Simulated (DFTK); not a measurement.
# MgSi (P4/mmm) in DFTK: reference runs

Reference runs on MgSi: the cell as given and a disturbed copy.

Everything below comes from runs of DFTK 0.8.2. Logs are shortened: lines on timing, memory, paths and dates and some standing lists are left out, and cuts for length are marked.

## (1) Starting point

Symmetry: P4/mmm, No. 123, tetragonal system. Conventional cell: a = 2.908 Å, b = 2.908 Å, c = 4.103 Å, α = 90.00°, β = 90.00°, γ = 90.00°. Around Si (site symmetry 4/mmm) lie 8 Mg at 2.90 Å and 4 Si at 2.91 Å. Around Mg (site symmetry 4/mmm) lie 8 Si at 2.90 Å and 4 Mg at 2.91 Å.

The cell comes from a database or a generator and needn't be the stable form of this composition.

## (2) Single point, PBE

The input, run.jl:

```julia
using DFTK
using PseudoPotentialData
using Unitful, UnitfulAtomic
using LinearAlgebra, Printf
include("save.jl")
disable_threading()

# lattice vectors are the columns
lattice = austrip(1u"Å") * [      2.908394            0.0            0.0;
                      0.0       2.908394            0.0;
                      0.0            0.0       4.103427]
symbols   = [:Si, :Mg]
positions = [[0.5, 0.5, 0.5],
             [0.0, 0.0, 0.0]]
pseudopotentials = PseudoFamily("dojo.nc.sr.pbe.v0_4_1.standard.upf")
elements = Dict(s => ElementPsp(s, pseudopotentials) for s in unique(symbols))
atoms    = [elements[s] for s in symbols]

build_model(lattice, positions; symmetries=true) =
    model_DFT(lattice, atoms, positions;
              functionals=PBE(),
              temperature=austrip(0.05u"eV"),
              smearing=Smearing.FermiDirac(),
              symmetries)
Ecut  = 42.0  # hartree
kgrid = [9, 9, 7]
tol   = 1e-6
to_GPa = ustrip(uconvert(u"GPa", 1u"hartree/bohr^3"))

model = build_model(lattice, positions)
basis = PlaneWaveBasis(model; Ecut, kgrid)
display(basis)
scfres = self_consistent_field(basis;
                               tol,
                               nbandsalg=AdaptiveBands(model; n_bands_converge=12))
display(scfres.energies)
@printf "Fermi level: %.6f eV\n" ustrip(auconvert(u"eV", something(scfres.εF, NaN)))
forces = compute_forces_cart(scfres)
println("Forces (eV/Å)")
for (s, f) in zip(symbols, forces)
    @printf "%-3s %12.6f %12.6f %12.6f\n" s ustrip.(auconvert.(u"eV/Å", f))...
end
stress = compute_stresses_cart(scfres)
println("Stress (GPa)")
display(round.(stress * to_GPa; digits=4))
println("Levels at the first k-point (eV): ", round.(ustrip.(auconvert.(u"eV", scfres.eigenvalues[1][1:scfres.n_bands_converge])); digits=4))
save_scf!(scfres; forces, stress)
```

Potentials or basis: dojo.nc.sr.pbe.v0_4_1.standard.upf (PBE).

Run with:

```
$ julia --threads=1 run.jl  # save.jl only writes the numbers to a file and isn't shown; printed stress counts tension as positive; times include loading and compiling
```

Standard output:

```text
PlaneWaveBasis discretization:

    Ecut                 : 42.0 Ha
    fft_size             : (36, 36, 48), 62208 total points
    kgrid                : MonkhorstPack([9, 9, 7])
    num.   red. kpoints  : 567
    num. irred. kpoints  : 60

    Discretized Model(gga_x_pbe+gga_c_pbe, 3D):
        lattice (in Bohr)    : [5.49607   , 0         , 0         ]
                               [0         , 5.49607   , 0         ]
                               [0         , 0         , 7.75435   ]
        unit cell volume     : 234.23 Bohr³

        atoms                : MgSi
        pseudopot. family    : PseudoFamily("dojo.nc.sr.pbe.v0_4_1.standard.upf")

        num. electrons       : 14
        spin polarization    : none
        temperature          : 0.0018375 Ha
        smearing             : DFTK.Smearing.FermiDirac()

        terms                : Kinetic()
                               AtomicLocal()
                               AtomicNonlocal()
                               Ewald(nothing)
                               PspCorrection()
                               Hartree()
                               Xc(gga_x_pbe, gga_c_pbe)
                               Entropy()
n     Energy            log10(ΔE)   log10(Δρ)   Diag   Δtime
---   ---------------   ---------   ---------   ----   ------
  1   -63.60838559624                   -1.05    4.0    8.74s
  2   -63.61828286098       -2.00       -1.63    1.6    4.69s
  3   -63.61895980526       -3.17       -2.05    2.5    5.45s
  4   -63.61896554027       -5.24       -2.54    1.3    4.12s
  5   -63.61896690512       -5.86       -3.28    2.2    4.87s
  6   -63.61896706750       -6.79       -3.61    2.3    5.34s
  7   -63.61896707945       -7.92       -4.36    1.3    4.13s
  8   -63.61896708011       -9.19       -4.59    2.5    6.52s
  9   -63.61896708030       -9.71       -5.73    1.3    3.43s
 10   -63.61896708030      -11.51       -6.63    3.8    7.08s
Energy breakdown (in Ha):
    Kinetic             35.4802018
    AtomicLocal         -64.4071836
    AtomicNonlocal      -17.4882503
    Ewald               -31.5444732
    PspCorrection       1.1100445
    Hartree             22.7133589
    Xc                  -9.4824004
    Entropy             -0.0002648

    total               -63.618967080305
Fermi level: 6.068037 eV
Forces (eV/Å)
Si      0.000000    -0.000000     0.000000
Mg      0.000000     0.000000    -0.000000
Stress (GPa)
3×3 StaticArraysCore.SMatrix{3, 3, Float64, 9} with indices SOneTo(3)×SOneTo(3):
 -2.284   0.0    0.0
  0.0    -2.284  0.0
  0.0     0.0    4.1893
Levels at the first k-point (eV): [-70.0451, -36.8091, -36.8091, -36.8054, -5.0665, 3.3542, 5.2091, 10.5424, 10.5424, 11.643, 14.5445, 18.6972]
```

It took 2.3 min on 1 thread of Intel Xeon Platinum 8488C (Sapphire Rapids), shared host; peak memory 1.9 GiB.

What came out:

| Item | Value |
| --- | --- |
| Free energy | -1731.1603 eV |
| Pressure | 0.1 GPa |
| Band gap on the k mesh | none (metal or under the smearing width) |

Levels at points of the mesh, in eV from the Fermi level:
```tsv
k point	band 3	band 4	band 5	band 6	band 7	band 8	band 9	band 10	band 11	band 12
(0.00, 0.00, 0.00)	-42.88	-42.87	-11.13	-2.71	-0.86	4.47	4.47	5.58	8.48	12.63
```

## (3) Single point, PBE (atoms moved at random, drawn with an rms of 0.05 Å)

Changes to run.jl since step 2:

```diff
@@ -12,4 +12,4 @@
 symbols   = [:Si, :Mg]
-positions = [[0.5, 0.5, 0.5],
-             [0.0, 0.0, 0.0]]
+positions = [[0.506468, 0.480443, 0.488103],
+             [-0.00439, 0.00805, 0.003082]]
 pseudopotentials = PseudoFamily("dojo.nc.sr.pbe.v0_4_1.standard.upf")
```

Potentials or basis: dojo.nc.sr.pbe.v0_4_1.standard.upf (PBE).

Run with:

```
$ julia --threads=1 run.jl  # save.jl only writes the numbers to a file and isn't shown; printed stress counts tension as positive; times include loading and compiling
```

Standard output:

```text
PlaneWaveBasis discretization:

    Ecut                 : 42.0 Ha
    fft_size             : (36, 36, 48), 62208 total points
    kgrid                : MonkhorstPack([9, 9, 7])
    num.   red. kpoints  : 567
    num. irred. kpoints  : 567

    Discretized Model(gga_x_pbe+gga_c_pbe, 3D):
        lattice (in Bohr)    : [5.49607   , 0         , 0         ]
                               [0         , 5.49607   , 0         ]
                               [0         , 0         , 7.75435   ]
        unit cell volume     : 234.23 Bohr³

        atoms                : MgSi
        pseudopot. family    : PseudoFamily("dojo.nc.sr.pbe.v0_4_1.standard.upf")

        num. electrons       : 14
        spin polarization    : none
        temperature          : 0.0018375 Ha
        smearing             : DFTK.Smearing.FermiDirac()

        terms                : Kinetic()
                               AtomicLocal()
                               AtomicNonlocal()
                               Ewald(nothing)
                               PspCorrection()
                               Hartree()
                               Xc(gga_x_pbe, gga_c_pbe)
                               Entropy()
n     Energy            log10(ΔE)   log10(Δρ)   Diag   Δtime
---   ---------------   ---------   ---------   ----   ------
  1   -63.60782649189                   -1.05    4.4    57.2s
  2   -63.61775624363       -2.00       -1.62    1.6    33.8s
  3   -63.61845574492       -3.16       -2.05    2.6    42.8s
  4   -63.61846266450       -5.16       -2.58    1.3    30.0s
  5   -63.61846386977       -5.92       -3.28    2.2    38.9s
  6   -63.61846404217       -6.76       -3.72    2.1    38.1s
  7   -63.61846404879       -8.18       -4.33    1.8    32.5s
  8   -63.61846404946       -9.17       -4.65    2.3    40.7s
  9   -63.61846404960       -9.84       -5.93    1.3    29.8s
 10   -63.61846404960      -11.65       -6.40    3.9    51.5s
Energy breakdown (in Ha):
    Kinetic             35.4831674
    AtomicLocal         -64.4369523
    AtomicNonlocal      -17.4883557
    Ewald               -31.5300504
    PspCorrection       1.1100445
    Hartree             22.7270652
    Xc                  -9.4831155
    Entropy             -0.0002671

    total               -63.618464049603
Fermi level: 6.063314 eV
Forces (eV/Å)
Si     -0.055608     0.139183     0.233353
Mg      0.059831    -0.145282    -0.238171
Stress (GPa)
3×3 StaticArraysCore.SMatrix{3, 3, Float64, 9} with indices SOneTo(3)×SOneTo(3):
 -2.47     0.0726   0.1099
  0.0726  -2.4312  -0.2758
  0.1099  -0.2758   3.8413
Levels at the first k-point (eV): [-70.0436, -36.8078, -36.8073, -36.8043, -5.071, 3.3547, 5.2067, 10.5307, 10.536, 11.6442, 14.5216, 18.6972]
```

It took 17 min on 1 thread of Intel Xeon Platinum 8488C (Sapphire Rapids), shared host; peak memory 5.5 GiB.

What came out:

| Property | Result |
| --- | --- |
| Free energy | -1731.1466 eV |
| Pressure | 0.4 GPa |
| Largest force | 0.285 eV/Å |
| Band gap on the k mesh | none (metal or under the smearing width) |

Forces on the atoms (eV/Å):
```
Si  -0.056  0.139  0.233
Mg   0.060 -0.145 -0.238
```

Stress tensor (GPa, compression positive):
```
 2.47 -0.07 -0.11
-0.07  2.43  0.28
-0.11  0.28 -3.84
```

Caveat: the real-space grid adds noise to forces.
